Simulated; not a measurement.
# NiSb (Breithauptite): further runs on the relaxed cell, part 2 of 4

The task, for NiSb (Breithauptite): relax it again with other functionals.

DFT PBE, scalar-relativistic, plane waves, PAW. Earlier steps stand in the parts before. Steps at another level of theory say so in their titles or inputs.

## (3) Relaxing with PBE+D3(BJ)

input.yaml

```yaml
crystal:
  lattice:
    - [3.9756619058, 0.0, 0.0]
    - [-1.9878309529, 3.4430242072, 0.0]
    - [0.0, 0.0, 5.1568483242]
  atoms:
    - { symbol: Ni, position: [0.0, 0.0, 0.0] }
    - { symbol: Ni, position: [0.0, 0.0, 0.5] }
    - { symbol: Sb, position: [0.3333333333, 0.6666666667, 0.25] }
    - { symbol: Sb, position: [0.6666666667, 0.3333333333, 0.75] }
basis:
  ecutwfc: 420
kpoints:
  mp_grid: { grid: [12, 12, 8] }
hamiltonian:
  xc: pbe
  dispersion: d3bj
scf:
  occupations: { method: gaussian, width: 0.1 }
output:
  forces: true
  stress: true
  eigenvalues: true
relax:
  adjacent_minimum: "off"
  f_tol: 0.005
  max_steps: 50
  cell: { stress_tol: 0.05 }
```

Run with:

```bash
> dft run input.yaml --threads 1 --pin off --max-ram 2560MiB --backend cpu --events-out ev --progress --plain --runs-dir out
```

Output:

```text
Warning: RAYON_NUM_THREADS=1 ignored (pool sized by the plan → 1); use --threads N
Engine: dft, aarch64-unknown-linux-gnu
Pseudopotentials: kind: paw
Pseudopotential: Ni, paw, valence charge 18, recommended cutoff 420 eV (normal), Ni.paw
Pseudopotential: Sb, paw, valence charge 15, recommended cutoff 420 eV (normal), Sb.paw
Functional definition: PBE
  parameter kappa = 0.804
  parameter beta = 0.06672455060314922
  exchange = pbe_x(kappa = kappa, mu = beta*pi^2/3)
  correlation = pbe_c(beta = beta)
Crystal: 4 atoms, lattice volume = 70.588 Å³
Basis set: ecut = 420 eV, 1409 PW (Γ), exchange–correlation on 54×54×72 points (8 copies of the dense FFT grid, shifted against one another)
Bands: 40, of which v1, the nominal top of the filled ones, is band 33 counted from 1 (32 counted from 0)
Symmetry: 24 space group operations
Space group: P63/mmc (ITA 194), of the structure as read, at distance tolerance 4.1e-5 Å
k-points: 95 of 1152
Non-local potential: Ni, projectors of the file, l = 0: 3, l = 1: 2, l = 2: 3, l = 3: 1
Non-local potential: Sb, projectors of the file, l = 0: 2, l = 1: 2, l = 2: 2, l = 3: 2
PAW form: soft (Blöchl's): semilocal exchange-correlation on the pseudo side does not see the compensation charge
PAW one-centre angular grid: Ni, 590 points (default); XC on 64 Gauss nodes
PAW one-centre angular grid: Sb, 590 points (default); XC on 64 Gauss nodes
Initial density: superposition of atomic densities (neutral atoms: chi_scale 0, normalization atom), corrected by the library's trained network
Initial wavefunctions: pseudopotential atomic-orbital guess
Functional: x = pbe(κ = 0.804, μ = 0.2195149727645171), c = pbe(β = 0.06672455060314922)
SCF iter   1: F=—  HF=-24651.543207 eV  |F-HF|=—  |Δ(HF+E_count)|=         —  Δρ=5.55e-3  dr2=1.26e-2  ethr=1.77e-3  ⟨swp⟩=6.5  Hψ=14952  notcnv=0  defer=4
preconditioner: auto → Kerker (q_TF=auto, 2.698 Å⁻¹)  [metal: Δε(μ)=0.025 eV  Ē_g=17.985 eV  σ=0.100 eV  W_gap=0.14  n_scr=22 (ndim 8)  ℏωp=31.3 eV  f_vac=0.008  D(μ)=1.68/eV (n_scr^D=8)]
SCF iter   2: F=—  HF=-24651.542237 eV  |F-HF|=—  |Δ(HF+E_count)|=   9.69e-4  Δρ=1.84e-3  dr2=1.61e-3  ethr=1.91e-5  ⟨swp⟩=2.0  Hψ=6224  notcnv=0  defer=7
SCF iter   3: F=—  HF=-24651.542153 eV  |F-HF|=—  |Δ(HF+E_count)|=   8.47e-5  Δρ=6.66e-4  dr2=3.49e-4  ethr=2.43e-6  ⟨swp⟩=1.1  Hψ=3648  notcnv=0  defer=7
SCF iter   4: F=—  HF=-24651.542146 eV  |F-HF|=—  |Δ(HF+E_count)|=   6.35e-6  Δρ=1.36e-4  dr2=1.75e-5  ethr=5.28e-7  ⟨swp⟩=1.5  Hψ=3885  notcnv=0  defer=7
SCF iter   5: F=—  HF=-24651.542136 eV  |F-HF|=—  |Δ(HF+E_count)|=   1.08e-5  Δρ=4.56e-5  dr2=9.75e-7  ethr=2.65e-8  ⟨swp⟩=2.0  Hψ=5151  notcnv=0  defer=7
SCF iter   6: F=-24651.542135 eV  HF=-24651.542136 eV  |F-HF|=4.79e-8  |Δ(HF+E_count)|=   9.28e-8  Δρ=1.07e-5  dr2=9.67e-8  ethr=1.52e-10  ⟨swp⟩=8.8  Hψ=19575  notcnv=0
SCF 1 converged in 6 iterations: F = -24651.542135 eV  dr2 = 9.67e-8
relax step   1: F+E_penalty+E_count = -24651.54213548 eV  Δ(F+E_penalty+E_count) = +0.000e0 eV  max|allowed force component| = 1.850e-17 eV/Å  Δτ_max = 0.0000 Å  P = -4.375 GPa  Ω = 70.588 Å³  (6 SCF iters, dr2 threshold 1.00e-7 eV, accepted)
Crystal: 4 atoms, lattice volume = 67.220 Å³
Basis set: ecut = 420 eV, 1313 PW (Γ), exchange–correlation on 54×54×72 points (8 copies of the dense FFT grid, shifted against one another)
Initial density: handed on by an earlier stage of this run
Initial wavefunctions: those handed on with the density
iter 1 solved again at ethr=7.50e-5 eV; its pass at ethr=3.10e-3 eV (dr2=4.95e-2 eV) is discarded
SCF iter   1: F=—  HF=-24651.586840 eV  |F-HF|=—  |Δ(HF+E_count)|=         —  Δρ=7.54e-3  dr2=4.97e-2  ethr=7.50e-5  ⟨swp⟩=1.2  Hψ=17466  notcnv=0
preconditioner: auto → Kerker (q_TF=auto, 2.720 Å⁻¹)  [metal: Δε(μ)=0.030 eV  Ē_g=18.247 eV  σ=0.100 eV  W_gap=0.17  n_scr=22 (ndim 8)  ℏωp=32.0 eV  f_vac=0.002  D(μ)=1.40/eV (n_scr^D=8)]
SCF iter   2: F=—  HF=-24651.582063 eV  |F-HF|=—  |Δ(HF+E_count)|=   4.78e-3  Δρ=3.42e-3  dr2=1.50e-2  ethr=7.50e-5  ⟨swp⟩=1.0  Hψ=3800  notcnv=0
SCF iter   3: F=—  HF=-24651.579338 eV  |F-HF|=—  |Δ(HF+E_count)|=   2.73e-3  Δρ=1.49e-3  dr2=2.26e-3  ethr=2.27e-5  ⟨swp⟩=1.1  Hψ=3806  notcnv=0
SCF iter   4: F=—  HF=-24651.579095 eV  |F-HF|=—  |Δ(HF+E_count)|=   2.43e-4  Δρ=5.69e-4  dr2=1.51e-4  ethr=3.42e-6  ⟨swp⟩=2.0  Hψ=4549  notcnv=0
SCF iter   5: F=—  HF=-24651.579097 eV  |F-HF|=—  |Δ(HF+E_count)|=   1.91e-6  Δρ=1.17e-4  dr2=1.19e-5  ethr=2.28e-7  ⟨swp⟩=2.3  Hψ=5798  notcnv=0
SCF iter   6: F=—  HF=-24651.579099 eV  |F-HF|=—  |Δ(HF+E_count)|=   2.16e-6  Δρ=4.90e-5  dr2=2.37e-6  ethr=1.81e-8  ⟨swp⟩=2.0  Hψ=5451  notcnv=0
SCF iter   7: F=—  HF=-24651.579100 eV  |F-HF|=—  |Δ(HF+E_count)|=   8.25e-7  Δρ=2.63e-5  dr2=5.17e-7  ethr=3.59e-9  ⟨swp⟩=2.0  Hψ=5361  notcnv=0
SCF iter   8: F=-24651.579100 eV  HF=-24651.579100 eV  |F-HF|=2.11e-9  |Δ(HF+E_count)|=   8.15e-9  Δρ=3.37e-6  dr2=6.93e-9  ethr=6.06e-10  ⟨swp⟩=4.4  Hψ=13126  notcnv=0
the search or the solves at the SCF's close seem to have found levels that the self-consistency loop had missed (the run counts 2). By its estimate they hold under 1e-12 electrons; where the run keeps them, the occupations were computed again with them
SCF 2 converged in 8 iterations: F = -24651.579100 eV  dr2 = 6.93e-9
relax step   2: F+E_penalty+E_count = -24651.57910019 eV  Δ(F+E_penalty+E_count) = -3.696e-2 eV  max|allowed force component| = 7.286e-17 eV/Å  Δτ_max = 0.0000 Å  P = +1.261 GPa  Ω = 67.220 Å³  energy of the carried Pulay correction = +1.321e-3 eV  (8 SCF iters, dr2 threshold 4.00e-7 eV, accepted)
Crystal: 4 atoms, lattice volume = 67.950 Å³
Basis set: ecut = 420 eV, 1373 PW (Γ), exchange–correlation on 54×54×72 points (8 copies of the dense FFT grid, shifted against one another)
iter 1 solved again at ethr=4.05e-6 eV; its pass at ethr=3.10e-3 eV (dr2=2.67e-3 eV) is discarded
SCF iter   1: F=—  HF=-24651.582154 eV  |F-HF|=—  |Δ(HF+E_count)|=         —  Δρ=1.81e-3  dr2=2.67e-3  ethr=4.05e-6  ⟨swp⟩=1.4  Hψ=17259  notcnv=0
preconditioner: auto → Kerker (q_TF=auto, 2.715 Å⁻¹)  [metal: Δε(μ)=0.010 eV  Ē_g=18.202 eV  σ=0.100 eV  W_gap=0.06  n_scr=22 (ndim 8)  ℏωp=31.9 eV  f_vac=0.006  D(μ)=1.62/eV (n_scr^D=8)]
SCF iter   2: F=—  HF=-24651.581917 eV  |F-HF|=—  |Δ(HF+E_count)|=   2.37e-4  Δρ=8.12e-4  dr2=7.82e-4  ethr=4.05e-6  ⟨swp⟩=1.0  Hψ=3800  notcnv=0
SCF iter   3: F=—  HF=-24651.581786 eV  |F-HF|=—  |Δ(HF+E_count)|=   1.31e-4  Δρ=3.50e-4  dr2=1.22e-4  ethr=1.19e-6  ⟨swp⟩=1.0  Hψ=3804  notcnv=0
SCF iter   4: F=—  HF=-24651.581766 eV  |F-HF|=—  |Δ(HF+E_count)|=   1.97e-5  Δρ=1.22e-4  dr2=6.97e-6  ethr=1.85e-7  ⟨swp⟩=2.0  Hψ=4350  notcnv=0
SCF iter   5: F=—  HF=-24651.581767 eV  |F-HF|=—  |Δ(HF+E_count)|=   7.74e-7  Δρ=2.46e-5  dr2=5.58e-7  ethr=1.06e-8  ⟨swp⟩=2.1  Hψ=5400  notcnv=0
SCF iter   6: F=-24651.581767 eV  HF=-24651.581767 eV  |F-HF|=2.85e-8  |Δ(HF+E_count)|=   1.45e-7  Δρ=1.11e-5  dr2=1.22e-7  ethr=6.06e-10  ⟨swp⟩=5.0  Hψ=15063  notcnv=0
SCF 3 converged in 6 iterations: F = -24651.581767 eV  dr2 = 1.22e-7
relax step   3: F+E_penalty+E_count = -24651.58176723 eV  Δ(F+E_penalty+E_count) = -2.667e-3 eV  max|allowed force component| = 3.701e-17 eV/Å  Δτ_max = 0.0000 Å  P = -0.116 GPa  Ω = 67.950 Å³  energy of the carried Pulay correction = +1.030e-3 eV  (6 SCF iters, dr2 threshold 4.00e-7 eV, accepted)
Crystal: 4 atoms, lattice volume = 67.887 Å³
iter 1 solved again at ethr=2.34e-8 eV; its pass at ethr=3.10e-3 eV (dr2=1.54e-5 eV) is discarded
SCF iter   1: F=—  HF=-24651.581828 eV  |F-HF|=—  |Δ(HF+E_count)|=         —  Δρ=1.38e-4  dr2=1.82e-5  ethr=2.34e-8  ⟨swp⟩=2.0  Hψ=16493  notcnv=0
preconditioner: auto → Kerker (q_TF=auto, 2.716 Å⁻¹)  [metal: Δε(μ)=0.011 eV  Ē_g=18.203 eV  σ=0.100 eV  W_gap=0.06  n_scr=22 (ndim 8)  ℏωp=31.9 eV  f_vac=0.004  D(μ)=1.58/eV (n_scr^D=8)]
SCF iter   2: F=—  HF=-24651.581821 eV  |F-HF|=—  |Δ(HF+E_count)|=   7.42e-6  Δρ=6.84e-5  dr2=6.21e-6  ethr=2.34e-8  ⟨swp⟩=1.0  Hψ=3800  notcnv=0
SCF iter   3: F=—  HF=-24651.581820 eV  |F-HF|=—  |Δ(HF+E_count)|=   1.35e-6  Δρ=2.82e-5  dr2=7.58e-7  ethr=9.41e-9  ⟨swp⟩=1.5  Hψ=3947  notcnv=0
iter 4 did not close the SCF: its close was put off for the readings that it lacked (scf_convergence_deferred on its scf_iter line)
SCF iter   4: F=-24651.581819 eV  HF=-24651.581819 eV  |F-HF|=9.37e-9  |Δ(HF+E_count)|=   1.08e-7  Δρ=8.38e-6  dr2=2.88e-8  ethr=1.15e-9  ⟨swp⟩=2.0  Hψ=4684  notcnv=0
iter 5 did not close the SCF: its close was put off for the readings that it lacked (scf_convergence_deferred on its scf_iter line)
SCF iter   5: F=-24651.581820 eV  HF=-24651.581819 eV  |F-HF|=5.46e-10  |Δ(HF+E_count)|=   1.71e-9  Δρ=1.41e-6  dr2=1.73e-9  ethr=4.37e-11  ⟨swp⟩=2.2  Hψ=4977  notcnv=0
SCF iter   6: F=-24651.581820 eV  HF=-24651.581820 eV  |F-HF|=1.27e-10  |Δ(HF+E_count)|=  6.22e-10  Δρ=6.98e-7  dr2=4.70e-10  ethr=2.62e-12  ⟨swp⟩=1.9  Hψ=11345  notcnv=0
SCF 4 converged in 6 iterations: F = -24651.581820 eV  dr2 = 4.70e-10
relax step   4: F+E_penalty+E_count = -24651.58181950 eV  Δ(F+E_penalty+E_count) = -5.227e-5 eV  max|allowed force component| = 5.551e-17 eV/Å  Δτ_max = 0.0000 Å  P = -0.002 GPa  Ω = 67.887 Å³  energy of the carried Pulay correction = +1.055e-3 eV  (6 SCF iters, dr2 threshold 6.11e-8 eV, accepted)
Initial wavefunctions: pseudopotential atomic-orbital guess (no wavefunctions were taken with the density)
iter 1 solved again at ethr=1.16e-7 eV; its pass at ethr=3.10e-3 eV (dr2=7.67e-5 eV) is discarded
SCF iter   1: F=—  HF=-24651.580631 eV  |F-HF|=—  |Δ(HF+E_count)|=         —  Δρ=5.43e-5  dr2=3.32e-7  ethr=1.16e-7  ⟨swp⟩=3.1  Hψ=25682  notcnv=0
preconditioner: auto → Kerker (q_TF=auto, 2.716 Å⁻¹)  [metal: Δε(μ)=0.011 eV  Ē_g=18.204 eV  σ=0.100 eV  W_gap=0.06  n_scr=22 (ndim 8)  ℏωp=31.9 eV  f_vac=0.004  D(μ)=1.58/eV (n_scr^D=8)]
SCF iter   2: F=—  HF=-24651.580623 eV  |F-HF|=—  |Δ(HF+E_count)|=   7.62e-6  Δρ=5.66e-5  dr2=1.24e-6  ethr=5.03e-10  ⟨swp⟩=2.0  Hψ=6947  notcnv=0
SCF iter   3: F=—  HF=-24651.580623 eV  |F-HF|=—  |Δ(HF+E_count)|=   1.11e-7  Δρ=1.17e-5  dr2=5.40e-8  ethr=5.03e-10  ⟨swp⟩=2.2  Hψ=5285  notcnv=0
SCF iter   4: F=—  HF=-24651.580623 eV  |F-HF|=—  |Δ(HF+E_count)|=  4.26e-10  Δρ=1.73e-6  dr2=3.97e-10  ethr=8.19e-11  ⟨swp⟩=2.0  Hψ=5029  notcnv=0
SCF iter   5: F=—  HF=-24651.580623 eV  |F-HF|=—  |Δ(HF+E_count)|=   2.67e-9  Δρ=6.24e-7  dr2=1.47e-10  ethr=1.00e-12  ⟨swp⟩=2.0  Hψ=6936  notcnv=0
SCF iter   6: F=-24651.580623 eV  HF=-24651.580623 eV  |F-HF|=7.28e-12  |Δ(HF+E_count)|=  6.18e-11  Δρ=9.30e-8  dr2=4.81e-12  ethr=1.00e-12  ⟨swp⟩=3.7  Hψ=14462  notcnv=0
SCF 5 converged in 6 iterations: F = -24651.580623 eV  dr2 = 4.81e-12
relax step   5: F+E_penalty+E_count = -24651.58062287 eV  Δ(F+E_penalty+E_count) = +1.197e-3 eV  max|allowed force component| = 5.551e-17 eV/Å  Δτ_max = 0.0000 Å  P = +0.014 GPa  Ω = 67.887 Å³  stress off target by 1.81e-2 GPa  SCF on the basis re-selected at this cell (its energy is not comparable with the rows above)  (6 SCF iters)
basis re-selected at this cell: Δ(F+E_penalty+E_count) = +1.197e-3 eV, ΔP = +0.016 GPa vs the last step (what re-selecting the basis moved, of the pressure what is left beyond the Pulay correction that the steps carried, after the strain that the cell walked since its last selection, with what the two solves' SCF thresholds leave and, on support functions, any second-order correction that the steps lacked; it is no measure of the basis error at this ecutwfc). This SCF's stress stands 1.81e-2 GPa from its target on what of the cell is left free (relax.cell.stress_tol is 5.00e-2 GPa) and its largest allowed force component is 5.55e-17 eV/Å (relax.f_tol is 5.00e-3 eV/Å): within both
SCF converged after 6 iterations
Free energy (F): -24651.580623 eV
Harris-Foulkes:  -24651.580623 eV  (|F-HF|=7.28e-12)
Internal energy: -24651.572698 eV  (E = F + TS)
E sigma→0 (E₀):  -24651.576661 eV
Entropy (-TS):   -0.007924 eV (-1.981 meV/atom)
Fermi energy:    15.501636 eV
--- Per-component energies (eV) ---
  E_band       = -852.550421
  E_kinetic    = 988.998819
  E_local      = -11040.620527  (includes V_loc(G=0)·N_el)
  E_nonlocal   = 2007.514225
  E_hartree    = 4834.442730
  E_xc         = -448.875380
  E_vxc        = -414.736692  (∫ρ·V_xc dr)
  E_paw        = -12423.019099  (= ΣΔE_a)
  E_vpaw       = -2062.592434  (= ΣTr[D̂ρ^β])
  E_aug_tail   = 0.000968  (compensation charges beyond the density's cutoff)
  E_ewald      = -8567.855285
  E_disp       = -2.159149  (pairwise vdW)
  E_smearing   = -0.007924  (= −TS)
  E_closure    = -0.000000  (closes the sum)
  Σ components = -24651.580623   (vs F -24651.580623, Δ=0.00e0)
--- Forces (eV/Å), atoms counted from 1 ---
  atom   1  Ni     0.00000000     0.00000000    -0.00000000
  atom   2  Ni     0.00000000     0.00000000     0.00000000
  atom   3  Sb    -0.00000000    -0.00000000    -0.00000000
  atom   4  Sb     0.00000000     0.00000000     0.00000000
  max |Σ_I F_I| component: 1.16e-17 eV/Å
--- Stress (GPa, compression-positive) ---
        0.018130      -0.000000       0.000000
       -0.000000       0.018130       0.000000
        0.000000       0.000000       0.005776
  P = ⅓ Tr σ = 0.0140 GPa (0.140 kbar)
--- Band table (eV; the first three rows and the last of 95) ---
  k-point 0: bands = ["-87.8360", "-87.8278", "-48.2762", "-48.2762", "-48.2677", "-48.2677", "-48.2566", "-48.1655", "-13.8152", "-13.8152", "-13.7951", "-13.7775", "-13.7573", "-13.7573", "-13.7572", "-13.7572", "-13.7528", "-13.7528", "2.3922", "7.0275", "9.1514", "11.4874", "11.4874", "12.2593", "12.8617", "12.8617", "13.3375", "13.3375", "14.1360", "14.1360", "15.4679", "16.0443", "16.0443", "17.9889", "17.9889", "18.6122", "19.5568", "20.8466", "21.9584", "21.9584"]
  k-point 1: bands = ["-87.8357", "-87.8281", "-48.2759", "-48.2759", "-48.2680", "-48.2680", "-48.2531", "-48.1690", "-13.8140", "-13.8140", "-13.7943", "-13.7780", "-13.7645", "-13.7645", "-13.7560", "-13.7560", "-13.7479", "-13.7479", "2.4825", "6.4578", "9.8112", "11.5411", "11.5411", "12.3143", "12.8967", "12.8967", "13.2474", "13.2474", "14.0250", "14.0250", "15.3855", "16.2329", "16.2329", "17.9815", "17.9815", "18.7714", "19.0757", "20.9852", "21.7656", "21.7656"]
  k-point 2: bands = ["-87.8348", "-87.8290", "-48.2749", "-48.2749", "-48.2689", "-48.2689", "-48.2433", "-48.1789", "-13.8104", "-13.8104", "-13.7922", "-13.7798", "-13.7749", "-13.7749", "-13.7529", "-13.7529", "-13.7443", "-13.7443", "2.7523", "5.5011", "10.9940", "11.6987", "11.6987", "12.4614", "12.9926", "12.9926", "12.9983", "12.9983", "13.8025", "13.8025", "15.2183", "16.6679", "16.6679", "17.9446", "17.9446", "18.0415", "19.2210", "21.1679", "21.4047", "21.4047"]
  k-point 94: bands = ["-87.8318", "-87.8318", "-48.2723", "-48.2723", "-48.2721", "-48.2721", "-48.2111", "-48.2111", "-13.8053", "-13.8053", "-13.7887", "-13.7887", "-13.7590", "-13.7590", "-13.7484", "-13.7484", "-13.7482", "-13.7482", "5.8737", "5.8737", "9.8155", "9.8155", "10.2990", "10.2990", "12.6843", "12.6843", "13.3836", "13.3836", "13.4421", "13.4421", "14.0555", "14.0555", "14.1770", "14.1770", "19.7998", "19.7998", "22.9103", "22.9103", "23.3812", "23.3812"]
--- Relaxed structure (4 steps of the walk, 4 accepted, 1 SCFs on fresh bases) ---
  F+E_penalty+E_count = -24651.58062287 eV   max|allowed force component| = 5.551e-17 eV/Å   (the final SCF, on the basis selected at the relaxed cell)
  cell:  # Å, volume = 67.8869 Å³
    - [3.919854373762343, -1.9298967327732758e-36, 0.0]
    - [-1.9599271868811714, 3.394693466813731, 0.0]
    - [0.0, 0.0, 5.101703148904411]
  atoms:
    - { symbol: Ni, position: [-1.8582777755499523e-34, 1.6897683616150948e-35, 6.224505819925106e-35] }
    - { symbol: Ni, position: [-2.2311921725960425e-34, -5.768519579306709e-35, 0.5] }
    - { symbol: Sb, position: [0.33333333333333326, 0.6666666666666666, 0.25] }
    - { symbol: Sb, position: [0.6666666666666667, 0.33333333333333326, 0.75] }
```

It took 2.1 min on 1 thread of Arm Neoverse N1, shared host; peak memory 0.48 GiB.

Relaxation path:

```
step  E - E(step 1) (eV/cell)  largest force component (eV/Å)  pressure (GPa)  volume (Å³)
   1                   0.0000                          0.0000           -4.38        70.59
   2                  -0.0370                          0.0000            1.26        67.22
   3                  -0.0396                          0.0000           -0.12        67.95
   4                  -0.0397                          0.0000            0.00        67.89
   5                  -0.0385                          0.0000            0.01        67.89
```

Step 1 is the start. Step 5 repeats the geometry before it on a plane-wave basis chosen anew for that cell, so its energy need not be comparable with the rows above.

|  | before | after | change |
| --- | --- | --- | --- |
| a (Å) | 3.976 | 3.920 | -1.4 % |
| b (Å) | 3.976 | 3.920 | -1.4 % |
| c (Å) | 5.157 | 5.102 | -1.1 % |
| volume (Å³/atom) | 17.65 | 16.97 | -3.8 % |
| shortest distance (Å) | 2.578 | 2.551 | -1.1 % |
| space group (0.01 Å) | P6_3/mmc | P6_3/mmc | same |

Forces and stress were held to the start's 24 operations: a distortion of lower symmetry was not tested.

(Part 2 of 4 ends here.)
